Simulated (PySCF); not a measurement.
# TiCl3F: fields and orbitals, part 3 of 3

Aim: take TiCl3F and analyse its density (charges, bond critical points, surface potential), see where an electron leaves and enters and measure its response to a uniform field.

PySCF 2.14.0; Gaussian basis, gas phase. Earlier steps stand in the parts before.

### 6 Response to an electric field (PBE0/def2-tzvp)

Input file input.py:

```python
import numpy as np
from pyscf import gto, scf, dft
from pyscf.scf import atom_ks, atom_hf
from scipy.linalg import block_diag

def solve(mol, dm0=None, hcore=None):
    mf = (dft.UKS if mol.spin else dft.RKS)(mol, xc='pbe0')
    mf.grids.level = 3
    mf = mf.density_fit(auxbasis='def2-universal-jkfit')
    mf.conv_tol, mf.max_cycle = 1e-8, 80
    if hcore is not None:
        mf.get_hcore = lambda *args: hcore
    mf.kernel(dm0)
    if not mf.converged:
        mf = mf.newton().run(mf.mo_coeff, mf.mo_occ, max_cycle=30)
    assert mf.converged, 'SCF not converged'
    return mf

mol = gto.M(atom='''
F     -0.00071    -0.00030    -2.00039
Ti    -0.00005    -0.00002    -0.30738
Cl    -1.06024     1.64332     0.48567
Cl     1.95353     0.09671     0.48526
Cl    -0.89284    -1.73983     0.48589
''', basis='def2-tzvp', charge=0, spin=0, verbose=4)
field = np.array([0.004, 0.0, 0.0])  # atomic units
mol.set_common_orig(mol.atom_charges() @ mol.atom_coords() / mol.atom_charges().sum())
mf = solve(mol)
out = dict(dm0=mf.make_rdm1(), d0=mf.dip_moment(unit='AU'), e0=mf.e_tot)
for name, sign in (('p', 1), ('m', -1)):
    h = mf.get_hcore() + sign * np.einsum('x,xij->ij', field, mol.intor('int1e_r'))
    mi = solve(mol, mf.make_rdm1(), h)
    out.update({'dm' + name: mi.make_rdm1(), 'd' + name: mi.dip_moment(unit='AU'), 'e' + name: mi.e_tot})
# spherically averaged free atoms, for the promolecule
atm = atom_ks.get_atm_nrks(mol, xc='pbe0')
pro = block_diag(*[(atm[a[0]][2] * atm[a[0]][3]) @ atm[a[0]][2].T for a in mol._atom])
np.savez('result.npz', pro=pro, **out)
```

Command:

```
> OMP_NUM_THREADS=1 python input.py
```

The log of the run:

```text
[ENV] PYSCF_TMPDIR <dir>
[ENV] PYSCF_MAX_MEMORY 2200
[INPUT] verbose = 4
[INPUT] num. atoms = 5
[INPUT] num. electrons = 82
[INPUT] charge = 0
[INPUT] spin (= nelec alpha-beta = 2S) = 0
[INPUT] symmetry False subgroup None
[INPUT] Mole.unit = angstrom
[INPUT] Symbol           X                Y                Z      unit          X                Y                Z       unit  Magmom
[INPUT]  1 F     -0.000710000000  -0.000300000000  -2.000390000000 AA   -0.001341705548  -0.000566917837  -3.780189242319 Bohr   0.0
[INPUT]  2 Ti    -0.000050000000  -0.000020000000  -0.307380000000 AA   -0.000094486306  -0.000037794522  -0.580864016169 Bohr   0.0
[INPUT]  3 Cl    -1.060240000000   1.643320000000   0.485670000000 AA   -2.003563226309   3.105424735020   0.917783286918 Bohr   0.0
[INPUT]  4 Cl     1.953530000000   0.096710000000   0.485260000000 AA    3.691636676122   0.182755413507   0.917008499206 Bohr   0.0
[INPUT]  5 Cl    -0.892840000000  -1.739830000000   0.485890000000 AA   -1.687223073057  -3.287802203302   0.918199026665 Bohr   0.0

nuclear repulsion = 555.464164364581
number of shells = 65
number of NR pGTOs = 327
number of NR cGTOs = 187
basis = def2-tzvp
ecp = {}

******** <class 'pyscf.df.df_jk.DFRKS'> ********
method = DFRKS
initial guess = minao
damping factor = 0
level_shift factor = 0
DIIS = <class 'pyscf.scf.diis.CDIIS'>
diis_start_cycle = 1
diis_space = 8
diis_damp = 0
SCF conv_tol = 1e-08
SCF conv_tol_grad = None
SCF max_cycles = 80
direct_scf = False
XC library pyscf.dft.libxc version 7.0.0
    S. Lehtola, C. Steigemann, M. J.T. Oliveira, and M. A.L. Marques.,  SoftwareX 7, 1–5 (2018)
XC functionals = pbe0
    C. Adamo and V. Barone.,  J. Chem. Phys. 110, 6158 (1999)
    M. Ernzerhof and G. E. Scuseria.,  J. Chem. Phys. 110, 5029 (1999)
radial grids:
    Treutler-Ahlrichs [JCP 102, 346 (1995); DOI:10.1063/1.469408] (M4) radial grids

becke partition: Becke, JCP 88, 2547 (1988); DOI:10.1063/1.454033
pruning grids: <function nwchem_prune at 0xf852a88ab100>
grids dens level: 3
symmetrized grids: False
atomic radii adjust function: <function treutler_atomic_radii_adjust at 0xf852a88ab060>
small_rho_cutoff = 0
Set gradient conv threshold to 0.0001
Initial guess from minao.
tot grids = 91808
******** <class 'pyscf.df.df.DF'> ********
auxbasis = def2-universal-jkfit
init E= -2329.76540403653
  HOMO = -0.391974862382347  LUMO = -0.137894299110539  gap/eV = 6.91388
cycle= 1 E= -2329.33158373156  delta_E= 0.434  |g|= 0.971  |ddm|= 2.35
  HOMO = -0.32966214938469  LUMO = -0.276055634847214  gap/eV = 1.45871
cycle= 2 E= -2323.54385303513  delta_E= 5.79  |g|= 6.83  |ddm|= 2.34
  HOMO = -0.32493598412068  LUMO = -0.136927026978579  gap/eV = 5.11598
cycle= 3 E= -2329.4384312495  delta_E= -5.89  |g|= 0.717  |ddm|=  1.7
  HOMO = -0.352328942853604  LUMO = -0.13637752859061  gap/eV = 5.87634
cycle= 4 E= -2329.51605788804  delta_E= -0.0776  |g|= 0.148  |ddm|= 0.263
  HOMO = -0.352962386061071  LUMO = -0.119841014215847  gap/eV = 6.34356
cycle= 5 E= -2329.51969286503  delta_E= -0.00363  |g|= 0.0581  |ddm|= 0.0915
  HOMO = -0.350910791381615  LUMO = -0.121884483631708  gap/eV = 6.23212
cycle= 6 E= -2329.52030360719  delta_E= -0.000611  |g|= 0.0145  |ddm|= 0.035
  HOMO = -0.351774691828707  LUMO = -0.121692803087192  gap/eV = 6.26085
cycle= 7 E= -2329.52034660584  delta_E= -4.3e-05  |g|= 0.00239  |ddm|= 0.00842
  HOMO = -0.351836741580858  LUMO = -0.121633206596193  gap/eV = 6.26416
cycle= 8 E= -2329.52034788847  delta_E= -1.28e-06  |g|= 0.000718  |ddm|= 0.00171
  HOMO = -0.351855072390604  LUMO = -0.121640744852207  gap/eV = 6.26445
cycle= 9 E= -2329.52034799235  delta_E= -1.04e-07  |g|= 0.000143  |ddm|= 0.000473
  HOMO = -0.351840184730649  LUMO = -0.121623380200602  gap/eV = 6.26452
cycle= 10 E= -2329.52034799707  delta_E= -4.72e-09  |g|= 5.57e-05  |ddm|= 0.000122
  HOMO = -0.351843450988826  LUMO = -0.121636215081121  gap/eV = 6.26426
Extra cycle  E= -2329.52034799503  delta_E= 2.04e-09  |g|= 0.000112  |ddm|= 9.43e-05
converged SCF energy = -2329.52034799503
Dipole moment(X, Y, Z, A.U.): -0.00020, -0.00004,  0.02431

******** <class 'pyscf.df.df_jk.DFRKS'> ********
method = DFRKS
initial guess = minao
damping factor = 0
level_shift factor = 0
DIIS = <class 'pyscf.scf.diis.CDIIS'>
diis_start_cycle = 1
diis_space = 8
diis_damp = 0
SCF conv_tol = 1e-08
SCF conv_tol_grad = None
SCF max_cycles = 80
direct_scf = False
XC library pyscf.dft.libxc version 7.0.0
    S. Lehtola, C. Steigemann, M. J.T. Oliveira, and M. A.L. Marques.,  SoftwareX 7, 1–5 (2018)
XC functionals = pbe0
    C. Adamo and V. Barone.,  J. Chem. Phys. 110, 6158 (1999)
    M. Ernzerhof and G. E. Scuseria.,  J. Chem. Phys. 110, 5029 (1999)
radial grids:
    Treutler-Ahlrichs [JCP 102, 346 (1995); DOI:10.1063/1.469408] (M4) radial grids

becke partition: Becke, JCP 88, 2547 (1988); DOI:10.1063/1.454033
pruning grids: <function nwchem_prune at 0xf852a88ab100>
grids dens level: 3
symmetrized grids: False
atomic radii adjust function: <function treutler_atomic_radii_adjust at 0xf852a88ab060>
small_rho_cutoff = 0
Overwritten attributes  get_hcore  of <class 'pyscf.df.df_jk.DFRKS'>
Set gradient conv threshold to 0.0001
tot grids = 91808
******** <class 'pyscf.df.df.DF'> ********
auxbasis = def2-universal-jkfit
init E= -2329.52034718506
  HOMO = -0.349256276115117  LUMO = -0.122389795808546  gap/eV = 6.17335
cycle= 1 E= -2329.52045731789  delta_E= -0.00011  |g|= 0.0391  |ddm|= 0.0986
  HOMO = -0.351851054328997  LUMO = -0.120877472202525  gap/eV = 6.28511
cycle= 2 E= -2329.52003596057  delta_E= 0.000421  |g|= 0.0569  |ddm|= 0.0818
  HOMO = -0.351357272507107  LUMO = -0.122751861054447  gap/eV = 6.22067
cycle= 3 E= -2329.5209269913  delta_E= -0.000891  |g|= 0.00971  |ddm|= 0.0477
  HOMO = -0.351357943567462  LUMO = -0.12153550212094  gap/eV = 6.25379
cycle= 4 E= -2329.52093974085  delta_E= -1.27e-05  |g|= 0.00585  |ddm|= 0.00724
  HOMO = -0.351361976809457  LUMO = -0.121996549088753  gap/eV = 6.24135
cycle= 5 E= -2329.52094666866  delta_E= -6.93e-06  |g|= 0.000457  |ddm|= 0.00289
  HOMO = -0.351341693801267  LUMO = -0.122004335301245  gap/eV = 6.24059
cycle= 6 E= -2329.52094671318  delta_E= -4.45e-08  |g|= 0.000271  |ddm|= 0.000467
  HOMO = -0.3513469942888  LUMO = -0.121994847344013  gap/eV = 6.24099
cycle= 7 E= -2329.52094672544  delta_E= -1.23e-08  |g|= 6.24e-05  |ddm|= 0.00015
  HOMO = -0.351346908911261  LUMO = -0.121995817179595  gap/eV = 6.24096
cycle= 8 E= -2329.52094672629  delta_E= -8.47e-10  |g|= 9.45e-06  |ddm|= 4.3e-05
  HOMO = -0.351347499876247  LUMO = -0.121995767105914  gap/eV = 6.24098
Extra cycle  E= -2329.52094672629  delta_E= 4.55e-13  |g|= 1.08e-05  |ddm|= 1.34e-05
converged SCF energy = -2329.52094672629
Dipole moment(X, Y, Z, A.U.):  0.29986,  0.00010,  0.02454

******** <class 'pyscf.df.df_jk.DFRKS'> ********
method = DFRKS
initial guess = minao
damping factor = 0
level_shift factor = 0
DIIS = <class 'pyscf.scf.diis.CDIIS'>
diis_start_cycle = 1
diis_space = 8
diis_damp = 0
SCF conv_tol = 1e-08
SCF conv_tol_grad = None
SCF max_cycles = 80
direct_scf = False
XC library pyscf.dft.libxc version 7.0.0
    S. Lehtola, C. Steigemann, M. J.T. Oliveira, and M. A.L. Marques.,  SoftwareX 7, 1–5 (2018)
XC functionals = pbe0
    C. Adamo and V. Barone.,  J. Chem. Phys. 110, 6158 (1999)
    M. Ernzerhof and G. E. Scuseria.,  J. Chem. Phys. 110, 5029 (1999)
radial grids:
    Treutler-Ahlrichs [JCP 102, 346 (1995); DOI:10.1063/1.469408] (M4) radial grids

becke partition: Becke, JCP 88, 2547 (1988); DOI:10.1063/1.454033
pruning grids: <function nwchem_prune at 0xf852a88ab100>
grids dens level: 3
symmetrized grids: False
atomic radii adjust function: <function treutler_atomic_radii_adjust at 0xf852a88ab060>
small_rho_cutoff = 0
Set gradient conv threshold to 0.0001
tot grids = 91808
******** <class 'pyscf.df.df.DF'> ********
auxbasis = def2-universal-jkfit
init E= -2329.520348805
  HOMO = -0.349596050008672  LUMO = -0.122312709024065  gap/eV = 6.18469
cycle= 1 E= -2329.52049818957  delta_E= -0.000149  |g|= 0.0376  |ddm|= 0.0979
  HOMO = -0.351896504983062  LUMO = -0.120883784908682  gap/eV = 6.28618
cycle= 2 E= -2329.52014919162  delta_E= 0.000349  |g|= 0.0534  |ddm|= 0.0774
  HOMO = -0.351365596950572  LUMO = -0.122722261204657  gap/eV = 6.22170
cycle= 3 E= -2329.52092717246  delta_E= -0.000778  |g|= 0.00949  |ddm|= 0.0448
  HOMO = -0.351374909225189  LUMO = -0.121542900372815  gap/eV = 6.25405
cycle= 4 E= -2329.52093962778  delta_E= -1.25e-05  |g|= 0.00556  |ddm|= 0.007
  HOMO = -0.351382211029274  LUMO = -0.121979258073539  gap/eV = 6.24237
cycle= 5 E= -2329.52094586589  delta_E= -6.24e-06  |g|= 0.000424  |ddm|= 0.00276
  HOMO = -0.35136398551015  LUMO = -0.121984788344391  gap/eV = 6.24173
cycle= 6 E= -2329.52094590052  delta_E= -3.46e-08  |g|= 0.00027  |ddm|= 0.000425
  HOMO = -0.35136924466011  LUMO = -0.121975214500025  gap/eV = 6.24213
cycle= 7 E= -2329.52094591281  delta_E= -1.23e-08  |g|= 5.73e-05  |ddm|= 0.000147
  HOMO = -0.35136907785847  LUMO = -0.121975947316058  gap/eV = 6.24211
cycle= 8 E= -2329.52094591352  delta_E= -7.03e-10  |g|= 8.97e-06  |ddm|= 4e-05
  HOMO = -0.351369627473565  LUMO = -0.121975768703341  gap/eV = 6.24212
Extra cycle  E= -2329.52094591352  delta_E= 4.55e-13  |g|= 1.04e-05  |ddm|= 1.35e-05
converged SCF energy = -2329.52094591352
Dipole moment(X, Y, Z, A.U.): -0.29841,  0.00010,  0.02455
Spherically averaged atomic KS for {'Ti', 'F', 'Cl'}

******** <class 'pyscf.scf.atom_ks.AtomSphAverageRKS'> ********
method = AtomSphAverageRKS
initial guess = vsap
damping factor = 0
level_shift factor = 0
diis_start_cycle = 1
diis_space = 12
SCF conv_tol = 1e-09
SCF conv_tol_grad = None
SCF max_cycles = 50
direct_scf = True
direct_scf_tol = 1e-13
XC library pyscf.dft.libxc version 7.0.0
    S. Lehtola, C. Steigemann, M. J.T. Oliveira, and M. A.L. Marques.,  SoftwareX 7, 1–5 (2018)
XC functionals = pbe0
    C. Adamo and V. Barone.,  J. Chem. Phys. 110, 6158 (1999)
    M. Ernzerhof and G. E. Scuseria.,  J. Chem. Phys. 110, 5029 (1999)
radial grids:
    Treutler-Ahlrichs [JCP 102, 346 (1995); DOI:10.1063/1.469408] (M4) radial grids

becke partition: Becke, JCP 88, 2547 (1988); DOI:10.1063/1.454033
pruning grids: <function nwchem_prune at 0xf852a88ab100>
grids dens level: 3
symmetrized grids: False
atomic radii adjust function: <function treutler_atomic_radii_adjust at 0xf852a88ab060>
User specified grid scheme (100, 434)
small_rho_cutoff = 0
Set gradient conv threshold to 3.16228e-05
tot grids = 25232
init E= 455.897757048304
cycle= 1 E= 455.89363616793  delta_E= -0.00412  |g|=    0  |ddm|= 0.133
cycle= 2 E= 455.893633902526  delta_E= -2.27e-06  |g|=    0  |ddm|= 0.0638
cycle= 3 E= 455.892660691623  delta_E= -0.000973  |g|=    0  |ddm|= 0.0323
cycle= 4 E= 455.892660687823  delta_E= -3.8e-09  |g|=    0  |ddm|= 0.000212
cycle= 5 E= 455.892660680334  delta_E= -7.49e-09  |g|=    0  |ddm|= 8.97e-05
cycle= 6 E= 455.892660680473  delta_E= 1.39e-10  |g|=    0  |ddm|= 1.41e-05
Extra cycle  E= 455.892660680471  delta_E= -1.65e-12  |g|=    0  |ddm|= 2.46e-05
Atomic HF for atom  F  converged. SCF energy = 455.892660680471

******** <class 'pyscf.scf.atom_ks.AtomSphAverageRKS'> ********
method = AtomSphAverageRKS
initial guess = vsap
damping factor = 0
level_shift factor = 0
diis_start_cycle = 1
diis_space = 12
SCF conv_tol = 1e-09
SCF conv_tol_grad = None
SCF max_cycles = 50
direct_scf = True
direct_scf_tol = 1e-13
XC library pyscf.dft.libxc version 7.0.0
    S. Lehtola, C. Steigemann, M. J.T. Oliveira, and M. A.L. Marques.,  SoftwareX 7, 1–5 (2018)
XC functionals = pbe0
    C. Adamo and V. Barone.,  J. Chem. Phys. 110, 6158 (1999)
    M. Ernzerhof and G. E. Scuseria.,  J. Chem. Phys. 110, 5029 (1999)
radial grids:
    Treutler-Ahlrichs [JCP 102, 346 (1995); DOI:10.1063/1.469408] (M4) radial grids

becke partition: Becke, JCP 88, 2547 (1988); DOI:10.1063/1.454033
pruning grids: <function nwchem_prune at 0xf852a88ab100>
grids dens level: 3
symmetrized grids: False
atomic radii adjust function: <function treutler_atomic_radii_adjust at 0xf852a88ab060>
User specified grid scheme (100, 434)
small_rho_cutoff = 0
Set gradient conv threshold to 3.16228e-05
tot grids = 23144
init E= -293.506132591753
cycle= 1 E= -293.509396182973  delta_E= -0.00326  |g|=    0  |ddm|= 0.982
cycle= 2 E= -293.500881211519  delta_E= 0.00851  |g|=    0  |ddm|= 0.467
cycle= 3 E= -293.521798908738  delta_E= -0.0209  |g|=    0  |ddm|= 0.253
cycle= 4 E= -293.521722038695  delta_E= 7.69e-05  |g|=    0  |ddm|= 0.0583
cycle= 5 E= -293.52199491708  delta_E= -0.000273  |g|=    0  |ddm|= 0.0314
cycle= 6 E= -293.52199424637  delta_E= 6.71e-07  |g|=    0  |ddm|= 0.0055
cycle= 7 E= -293.521996485396  delta_E= -2.24e-06  |g|=    0  |ddm|= 0.00281
cycle= 8 E= -293.521996479275  delta_E= 6.12e-09  |g|=    0  |ddm|= 0.000515
cycle= 9 E= -293.521996499735  delta_E= -2.05e-08  |g|=    0  |ddm|= 0.00027
cycle= 10 E= -293.521996499679  delta_E= 5.63e-11  |g|=    0  |ddm|= 5.17e-05
Extra cycle  E= -293.521996499602  delta_E= 7.73e-11  |g|=    0  |ddm|= 6.18e-05
Atomic HF for atom  Ti  converged. SCF energy = -293.521996499602

******** <class 'pyscf.scf.atom_ks.AtomSphAverageRKS'> ********
method = AtomSphAverageRKS
initial guess = vsap
damping factor = 0
level_shift factor = 0
diis_start_cycle = 1
diis_space = 12
SCF conv_tol = 1e-09
SCF conv_tol_grad = None
SCF max_cycles = 50
direct_scf = True
direct_scf_tol = 1e-13
XC library pyscf.dft.libxc version 7.0.0
    S. Lehtola, C. Steigemann, M. J.T. Oliveira, and M. A.L. Marques.,  SoftwareX 7, 1–5 (2018)
XC functionals = pbe0
    C. Adamo and V. Barone.,  J. Chem. Phys. 110, 6158 (1999)
    M. Ernzerhof and G. E. Scuseria.,  J. Chem. Phys. 110, 5029 (1999)
radial grids:
    Treutler-Ahlrichs [JCP 102, 346 (1995); DOI:10.1063/1.469408] (M4) radial grids

becke partition: Becke, JCP 88, 2547 (1988); DOI:10.1063/1.454033
pruning grids: <function nwchem_prune at 0xf852a88ab100>
grids dens level: 3
symmetrized grids: False
atomic radii adjust function: <function treutler_atomic_radii_adjust at 0xf852a88ab060>
User specified grid scheme (100, 434)
small_rho_cutoff = 0
Set gradient conv threshold to 3.16228e-05
tot grids = 23744
init E= 95.5295583005527
cycle= 1 E= 95.525703082576  delta_E= -0.00386  |g|=    0  |ddm|= 0.126
cycle= 2 E= 95.5255493424762  delta_E= -0.000154  |g|=    0  |ddm|= 0.0466
cycle= 3 E= 95.5254657028432  delta_E= -8.36e-05  |g|=    0  |ddm|= 0.0273
cycle= 4 E= 95.525459086583  delta_E= -6.62e-06  |g|=    0  |ddm|= 0.0124
cycle= 5 E= 95.5254542115008  delta_E= -4.88e-06  |g|=    0  |ddm|= 0.00621
cycle= 6 E= 95.5254540241915  delta_E= -1.87e-07  |g|=    0  |ddm|= 0.00209
cycle= 7 E= 95.525453886307  delta_E= -1.38e-07  |g|=    0  |ddm|= 0.00104
cycle= 8 E= 95.5254538810049  delta_E= -5.3e-09  |g|=    0  |ddm|= 0.000351
cycle= 9 E= 95.5254538771029  delta_E= -3.9e-09  |g|=    0  |ddm|= 0.000176
cycle= 10 E= 95.5254538769521  delta_E= -1.51e-10  |g|=    0  |ddm|= 5.91e-05
Extra cycle  E= 95.5254538768871  delta_E= -6.5e-11  |g|=    0  |ddm|= 3.92e-05
Atomic HF for atom  Cl  converged. SCF energy = 95.5254538768871
```

Wall time 65 s (1 thread of Arm Neoverse V2, shared host); peak memory 0.91 GiB.

### 7 What the saved matrices give

Change of the density in a field of 0.21 V/Å.

The induced dipole is 0.76 D (along the field); α along this axis, from the fields in both directions, is 75 bohr³ (11.1 Å³).

Electrons gather most on Cl3 (Hirshfeld charge changes by −0.015 e) and leave Cl4 most (+0.028 e); 0.057 electrons are displaced in all.

### 8 Summary of results

What follows sums up all 3 parts.

| quantity | value |
| --- | --- |
| dipole moment (PBE0/def2-tzvp) | 0.06 D |
| HOMO, LUMO (PBE0/def2-tzvp) | -9.57, -3.31 eV |
| vertical ionisation energy (PBE0/def2-tzvp) | 11.57 eV |
| polarisability along the field (PBE0/def2-tzvp) | 74.8 bohr³ |

What this shows: At PBE0/def2-tzvp: The highest Hirshfeld charge is on Ti2 (+0.52 e), the lowest on F1 (−0.20 e). The ionisation energy from two SCF runs, 11.57 eV, lies 2.0 eV above −ε(HOMO) = 9.57 eV of the same level, PBE0/def2-tzvp, since self-interaction lifts this functional's HOMO. All values hold at the given geometry, in the gas phase.
